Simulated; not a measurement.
# CdAg: two normal modes frozen in

A grid of calculations on CdAg (R-3m, No. 166; 2 atoms in the cell), to see where the energy is lowest and how it rises around there.

Method: DFT LDA, scalar-relativistic, plane waves, PAW.

**1. Starting point**

It takes space group R-3m (No. 166, trigonal). Conventional cell: a = 3.021 Å, b = 3.021 Å, c = 14.350 Å, α = 90.00°, β = 90.00°, γ = 120.00°. Cd (site symmetry -3m) has 6 Ag at 2.96 Å and 6 Cd at 3.02 Å as nearest neighbours. Around Ag (site symmetry -3m) lie 6 Cd at 2.96 Å and 6 Ag at 3.02 Å.

As a file:

```xyz
2
Lattice="1.5107 0.8722 4.7834 -1.5107 0.8722 4.7834 0.0000 -1.7444 4.7834" Properties=species:S:1:pos:R:3 pbc="T T T"
Cd    0.0000    0.0000    7.1751
Ag    0.0000    0.0000    0.0000
```

Source of the structure: the Materials Project (structure only).

**2. A first look at the start**

Input file input.yaml:

```yaml
crystal:
  lattice:
    - [1.5107047226, 0.8722057783, 4.7833891744]
    - [-1.5107047226, 0.8722057783, 4.7833891744]
    - [0.0, -1.7444115566, 4.7833891744]
  atoms:
    - { symbol: Cd, position: [0.5, 0.5, 0.5] }
    - { symbol: Ag, position: [0.0, 0.0, 0.0] }
basis:
  ecutwfc: 420
kpoints:
  mp_grid: { grid: [9, 9, 9] }
hamiltonian:
  xc: lda
  pseudopotentials: { kind: paw }
scf:
  occupations: { method: gaussian, width: 0.1 }
output:
  forces: true
  stress: true
  eigenvalues: true
```

Run with:

```bash
$ dft run input.yaml --threads 1 --pin off --max-ram 2048MiB --backend cpu --events-out ev --progress --plain --runs-dir out
```

What it wrote (excerpt; [...] marks lines left out):

```text
Warning: RAYON_NUM_THREADS=1 ignored (pool sized by the plan → 1); use --threads N
[...]
Pseudopotentials: kind: paw
Pseudopotential: Cd, paw, valence charge 20, recommended cutoff 420 eV (normal), Cd.paw
Pseudopotential: Ag, paw, valence charge 19, recommended cutoff 420 eV (normal), Ag.paw
Functional definition: SPW92
[...]
Crystal: 2 atoms, lattice volume = 37.817 Å³
Basis set: ecut = 420 eV, 717 PW (Γ), FFT grids on a1−a3, a2−a3, a3
Bands: 24, of which v1, the nominal top of the filled ones, is band 20 counted from 1 (19 counted from 0)
Symmetry: 12 space group operations
Space group: R-3m (ITA 166), of the structure as read, at distance tolerance 3.4e-5 Å
k-points: 85 of 729
[...]
SCF iter   6: F=-15576.111747 eV  HF=-15576.111747 eV  |F-HF|=1.56e-10  |Δ(HF+E_count)|=   2.73e-8  Δρ=7.42e-6  dr2=7.38e-9  ethr=2.56e-10  ⟨swp⟩=5.7  Hψ=8240  notcnv=0
[...]
SCF converged after 6 iterations
Free energy (F): -15576.111747 eV
[...]
E sigma→0 (E₀):  -15576.110905 eV
Entropy (-TS):   -0.001683 eV (-0.842 meV/atom)
Fermi energy:    15.984469 eV
[...]
--- Forces (eV/Å), atoms counted from 1 ---
  atom   1  Cd    -0.00000000    -0.00000000     0.00000000
  atom   2  Ag    -0.00000000     0.00000000     0.00000000
[...]
--- Stress (GPa, compression-positive) ---
       -7.083471      -0.000000      -0.000000
       -0.000000      -7.083471      -0.000000
       -0.000000      -0.000000      -7.383160
  P = ⅓ Tr σ = -7.1834 GPa (-71.834 kbar)
--- Band table (eV; the first three rows and the last of 85) ---
[... band rows left out ...]
[...]
```


Read-out: pressure -7.2 GPa, largest force 0.00 eV/Å, gap on this mesh none (metal). The gap decides the next run's mesh: 18×18×18 points.

[end of part 1 of 3]

Cost: 12 timed runs behind this took 5.9 s to 31 min of wall time each (median 4.7 min), on one thread of Arm Neoverse N1. For example: LDA single point (9 runs, 2 atoms), 5.9 s to 5.8 min each; LDA cell relaxation (2 atoms), 5.1 min; LDA phonon run, 8.6 min. This isn't a like-for-like benchmark. The hosts were shared with other jobs. The program was a development build.
